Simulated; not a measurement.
# C₃H₁₂ClN₃Zr: one molecule under many settings

How do the results and run time of C₃H₁₂ClN₃Zr respond when the settings are drawn wide?

Computed with an electronic-structure code, Gaussian basis. Level: the settings change from run to run.

2 further runs of the same task are left out: 2 for a known fault of the program. Runs told in other sessions of the task aren't counted.

## 1. The molecule

The structure was relaxed beforehand with PBE0-D4 in a triple-zeta def2 set. Zr takes a core potential in def2 sets; no spin-orbit term is included.

SMILES `C[NH][Zr]([Cl])([NH]C)[NH]C`, 20 atoms, charge 0, spin multiplicity 1.

Atoms are counted from 1 here; the program's logs count them from 0.

Bond lengths: C1–N2 1.450 Å, C1–H9 1.096 Å, C1–H10 1.096 Å, C1–H11 1.097 Å, N2–Zr3 2.024 Å, N2–H12 1.011 Å, Zr3–Cl4 2.407 Å, Zr3–N5 2.024 Å, Zr3–N7 2.024 Å, N5–C6 1.449 Å, N5–H13 1.011 Å, C6–H14 1.096 Å, C6–H15 1.097 Å, C6–H16 1.096 Å, N7–C8 1.449 Å, N7–H17 1.011 Å, C8–H18 1.096 Å, C8–H19 1.096 Å and more. Angles: N2–C1–H9 112.6°, N2–C1–H10 110.2°, N2–C1–H11 112.3°, H9–C1–H10 106.5°, H9–C1–H11 108.1°, H10–C1–H11 106.8°, C1–N2–Zr3 122.6°, C1–N2–H12 112.0°, Zr3–N2–H12 125.3°, N2–Zr3–Cl4 111.7°, N2–Zr3–N5 107.1°, N2–Zr3–N7 107.1°, Cl4–Zr3–N5 111.8°, Cl4–Zr3–N7 111.8°, N5–Zr3–N7 107.1°, Zr3–N5–C6 122.5°, Zr3–N5–H13 125.4°, C6–N5–H13 112.0° and more.

## 2. wB97X-V/x2c-TZVPPall

This run has multiplicity 3, atoms shaken by 0.15 Å, the search for lower states set to light.

Contents of in.yaml:

```yaml
crystal:
  periodic: [false, false, false]
  atoms:
    - {symbol: C, position_ang: [2.062997, 0.421182, -2.365184]}
    - {symbol: N, position_ang: [1.891256, -0.192471, -1.126771]}
    - {symbol: Zr, position_ang: [-0.199313, -0.175286, -0.048332]}
    - {symbol: Cl, position_ang: [-2.215369, -0.791180, -1.663135]}
    - {symbol: N, position_ang: [-0.576953, 1.656463, 0.475906]}
    - {symbol: C, position_ang: [-1.542673, 2.129913, 1.179667]}
    - {symbol: N, position_ang: [0.014287, -1.391046, 1.603738]}
    - {symbol: C, position_ang: [-0.331445, -2.715887, 1.501348]}
    - {symbol: H, position_ang: [2.235276, -0.587493, -3.157129]}
    - {symbol: H, position_ang: [0.968447, 1.039474, -2.744252]}
    - {symbol: H, position_ang: [2.928967, 1.104925, -2.039753]}
    - {symbol: H, position_ang: [2.378540, -0.460160, -0.530139]}
    - {symbol: H, position_ang: [0.031783, 2.753873, 0.355711]}
    - {symbol: H, position_ang: [-2.525657, 1.488636, 1.058838]}
    - {symbol: H, position_ang: [-1.938990, 2.407161, 1.697891]}
    - {symbol: H, position_ang: [-2.476153, 2.874470, 0.103405]}
    - {symbol: H, position_ang: [0.031760, -1.017603, 2.220052]}
    - {symbol: H, position_ang: [-1.069224, -3.370880, 1.646147]}
    - {symbol: H, position_ang: [-0.352634, -3.255299, 0.187942]}
    - {symbol: H, position_ang: [0.741482, -3.103641, 1.856439]}
basis:
  gaussian: {orbitals: x2c-TZVPPall}
magnetization: {spin_polarized: true, initial_magnetization: 2}
hamiltonian: {xc: {name: wB97X-V}}
scf: {lower_state_search: light}
```

On the command line:

```bash
dft run in.yaml --threads 5 --pin off --events-out ev --progress --plain --max-ram 66560MiB --backend cuda --devices 0, --max-vram 37GiB
```

Output:

```text
Functional definition: wB97X-V
  name "wB97X-V"
  cite "Mardirossian & Head-Gordon, Phys. Chem. Chem. Phys. 16, 9904 (2014) doi:10.1039/C3CP54374A"
  cite "Becke, J. Chem. Phys. 107, 8554 (1997) doi:10.1063/1.475007"
  cite "Vydrov & Van Voorhis, J. Chem. Phys. 133, 244103 (2010) doi:10.1063/1.3521275"
  parameter omega = 0.3/bohr
  parameter cx = 0.167
  parameter cx1 = 0.603
  parameter cx2 = 1.194
  parameter css0 = 0.556
  parameter css1 = -0.257
  parameter cos0 = 1.219
  parameter cos1 = -1.850
  parameter b = 6.0
  parameter c = 0.01
  exchange = spin_sum(e_x_unif_sr(omega)*poly(b97_u_x, 1 - cx, cx1, cx2)) + cx*exact_x_sr(omega) + exact_x_lr(omega)
  correlation = spin_sum(e_c_pw_same_spin*poly(b97_u_same, css0, css1))
      + integral(e_c_pw_opposite_spin*poly(b97_u_opposite, cos0, cos1)) + vv10(b, c)
2602 factors; their error is unknown
592 factors; integrals over basis functions are off by at most 1.4e-5 eV
mean field evaluation 1: about -118211.2385 eV, gradient 7.0e1 eV
mean field evaluation 2: about -118171.3879 eV, gradient 1.2e2 eV
mean field evaluation 4: about -118231.7157 eV, gradient 7.8e0 eV
mean field evaluation 8: about -118232.1642 eV, gradient 4.1e-1 eV
mean field evaluation 16: about -118232.3755 eV, gradient 7.5e-2 eV
mean field evaluation 32: about -118232.3777 eV, gradient 6.8e-4 eV
mean field -118232.37770656 eV, -4344.9597399323 hartree, gradient 2.5e-5 eV, S^2 2.005376; 4 other end points of the search recorded, 0 dependent functions left out
reference -118232.37770491 eV, -4344.9597398715 hartree; 55, 53 occupied and 420, 422 virtual orbitals, 2602 factors
Total energy: -118232.37770491 eV, -4344.9597398715 hartree
Relativity: scalar
```

It took 48 s on 1 × H100 (card shared with other runs) with 5 threads of AMD EPYC 7R13, shared host; peak host memory 1.5 GiB.

⟨S²⟩ 2.005.

## 3. RPBE/def2-TZVPD

Options: a point charge of 0.50 e beside it, D4 dispersion.

Contents of in.yaml:

```yaml
crystal:
  periodic: [false, false, false]
  atoms:
    - {symbol: C, position_ang: [1.934320, 0.450198, -2.309233]}
    - {symbol: N, position_ang: [1.641044, -0.119505, -1.009047]}
    - {symbol: Zr, position_ang: [-0.214693, -0.093423, -0.201574]}
    - {symbol: Cl, position_ang: [-1.881855, -0.825678, -1.775486]}
    - {symbol: N, position_ang: [-0.560918, 1.796785, 0.433972]}
    - {symbol: C, position_ang: [-1.865362, 2.239764, 0.884761]}
    - {symbol: N, position_ang: [-0.163744, -1.273158, 1.442210]}
    - {symbol: C, position_ang: [-0.135295, -2.720050, 1.360436]}
    - {symbol: H, position_ang: [2.264084, -0.303279, -3.034145]}
    - {symbol: H, position_ang: [1.035174, 0.915066, -2.729712]}
    - {symbol: H, position_ang: [2.701597, 1.232273, -2.258214]}
    - {symbol: H, position_ang: [2.447154, -0.576032, -0.605014]}
    - {symbol: H, position_ang: [0.110108, 2.552342, 0.415006]}
    - {symbol: H, position_ang: [-2.573768, 1.403347, 0.873202]}
    - {symbol: H, position_ang: [-1.843241, 2.622549, 1.912387]}
    - {symbol: H, position_ang: [-2.291363, 3.018183, 0.240740]}
    - {symbol: H, position_ang: [-0.222870, -0.948588, 2.397570]}
    - {symbol: H, position_ang: [-1.028452, -3.183918, 1.795446]}
    - {symbol: H, position_ang: [-0.097486, -3.038801, 0.312390]}
    - {symbol: H, position_ang: [0.745536, -3.148073, 1.854296]}
basis:
  gaussian: {orbitals: def2-TZVPD, point_charges: [{charge: 0.50, position_ang: [6.829, 0.140, 0.502]}]}
hamiltonian: {xc: {name: RPBE}, dispersion: d4}
output: {forces: true}
```

Launched as before.

Output, cut to the lines that bear on the results:

```text
Functional definition: RPBE
  name "RPBE"
  cite "Hammer, Hansen & Nørskov, Phys. Rev. B 59, 7413 (1999) doi:10.1103/PhysRevB.59.7413"
  cite "Perdew, Burke & Ernzerhof, Phys. Rev. Lett. 77, 3865 (1996) doi:10.1103/PhysRevLett.77.3865"
[...]
2272 factors; their error is unknown
[...]
mean field -21588.55681125 eV, -793.3648295640 hartree, gradient 1.9e-5 eV, S^2 0.000000; 0 other end points of the search recorded, 0 dependent functions left out
[...]
reference -21588.55689276 eV, -793.3648325593 hartree; 40, 40 occupied and 376, 376 virtual orbitals, 2272 factors
Total energy: -21590.15662057 eV, -793.4236214723 hartree
Atom 0 at     1.934320     0.450198    -2.309233 Å, force     0.023492     0.050795    -0.194719 eV/Å
Atom 1 at     1.641044    -0.119505    -1.009047 Å, force     0.102810     0.004049     0.183180 eV/Å
[...]
Atom 10 at     2.701597     1.232273    -2.258214 Å, force     0.212760     0.248140    -0.022646 eV/Å
Atom 11 at     2.447154    -0.576032    -0.605014 Å, force     0.290403    -0.228753     0.139288 eV/Å
Atom 12 at     0.110108     2.552342     0.415006 Å, force     0.255060     0.320280    -0.014936 eV/Å
Atom 13 at    -2.573768     1.403347     0.873202 Å, force    -0.159273    -0.191821    -0.002927 eV/Å
Atom 14 at    -1.843241     2.622549     1.912387 Å, force    -0.002146     0.102944     0.258543 eV/Å
Atom 15 at    -2.291363     3.018183     0.240740 Å, force    -0.113911     0.198264    -0.155055 eV/Å
Atom 16 at    -0.222870    -0.948588     2.397570 Å, force    -0.055316     0.123847     0.389138 eV/Å
Atom 17 at    -1.028452    -3.183918     1.795446 Å, force    -0.214651    -0.132098     0.110992 eV/Å
Atom 18 at    -0.097486    -3.038801     0.312390 Å, force     0.004697    -0.075913    -0.246582 eV/Å
Atom 19 at     0.745536    -3.148073     1.854296 Å, force     0.226421    -0.134849     0.143085 eV/Å
Dipole moment:     0.306546     0.209312     0.453905 e Å
```

It took 19 s on 1 × H100 (card shared with other runs) with 5 threads of AMD EPYC 7R13, shared host; peak host memory 1 GiB.

Largest force 0.463 eV/Å, dipole 2.82 D.

## 4. BCCD(T)/def2-SVP

Set apart from the defaults: coordinates scaled by 1.05, correlated electrons set to outside_noble_gas.

Contents of in.yaml:

```yaml
crystal:
  periodic: [false, false, false]
  atoms:
    - {symbol: C, position_ang: [2.031036, 0.472708, -2.424695]}
    - {symbol: N, position_ang: [1.723096, -0.125481, -1.059500]}
    - {symbol: Zr, position_ang: [-0.225428, -0.098094, -0.211653]}
    - {symbol: Cl, position_ang: [-1.975948, -0.866962, -1.864260]}
    - {symbol: N, position_ang: [-0.588964, 1.886625, 0.455670]}
    - {symbol: C, position_ang: [-1.958630, 2.351752, 0.928999]}
    - {symbol: N, position_ang: [-0.171931, -1.336816, 1.514321]}
    - {symbol: C, position_ang: [-0.142059, -2.856053, 1.428458]}
    - {symbol: H, position_ang: [2.377289, -0.318443, -3.185852]}
    - {symbol: H, position_ang: [1.086933, 0.960819, -2.866198]}
    - {symbol: H, position_ang: [2.836677, 1.293886, -2.371124]}
    - {symbol: H, position_ang: [2.569511, -0.604834, -0.635265]}
    - {symbol: H, position_ang: [0.115613, 2.679959, 0.435756]}
    - {symbol: H, position_ang: [-2.702457, 1.473514, 0.916862]}
    - {symbol: H, position_ang: [-1.935403, 2.753677, 2.008006]}
    - {symbol: H, position_ang: [-2.405932, 3.169092, 0.252777]}
    - {symbol: H, position_ang: [-0.234013, -0.996017, 2.517448]}
    - {symbol: H, position_ang: [-1.079874, -3.343114, 1.885218]}
    - {symbol: H, position_ang: [-0.102361, -3.190741, 0.328010]}
    - {symbol: H, position_ang: [0.782812, -3.305477, 1.947011]}
basis:
  gaussian: {orbitals: def2-SVP}
hamiltonian: {xc: {name: HF}}
correlation: {method: bccd_t, electrons: outside_noble_gas}
```

The command is unchanged.

Output, cut to the lines that bear on the results:

```text
Functional definition: HF
  name "HF"
  cite "Fock, Z. Phys. 61, 126 (1930) doi:10.1007/BF01340294"
  parent pbe
[...]
1988 factors; integrals over basis functions are off by at most 1.2e-3 eV
[...]
mean field -21489.95253583 eV, -789.7411892787 hartree, gradient 2.3e-6 eV, S^2 0.000000; 0 other end points of the search recorded, 0 dependent functions left out
15 core orbitals not correlated: weight in the atoms' cores, before any rotation towards them, 0.992 or more for the frozen orbitals, at most 0.005 for the correlated occupied ones
reference -21489.95253583 eV, -789.7411892787 hartree; 25, 25 occupied and 153, 153 virtual orbitals, 1988 factors
second order -32.59922020 eV of doubles, -0.00000000 eV of singles
cycle   1  -33.46318482 eV  change   -8.6e-1 eV  update   1.8e-1
[...]
cycle  10  -34.65230695 eV  change   -3.3e-5 eV  update   3.9e-5
perturbative correction -1.32484529 eV, -0.0486871665 hartree
Total energy: -21525.92968807 eV, -791.0633252374 hartree
```

Run time: 20 s. Hardware: 1 × H100 (card shared with other runs) with 5 threads of AMD EPYC 7R13, shared host; peak host memory 1 GiB.

(Part 1 of 2 ends here.)
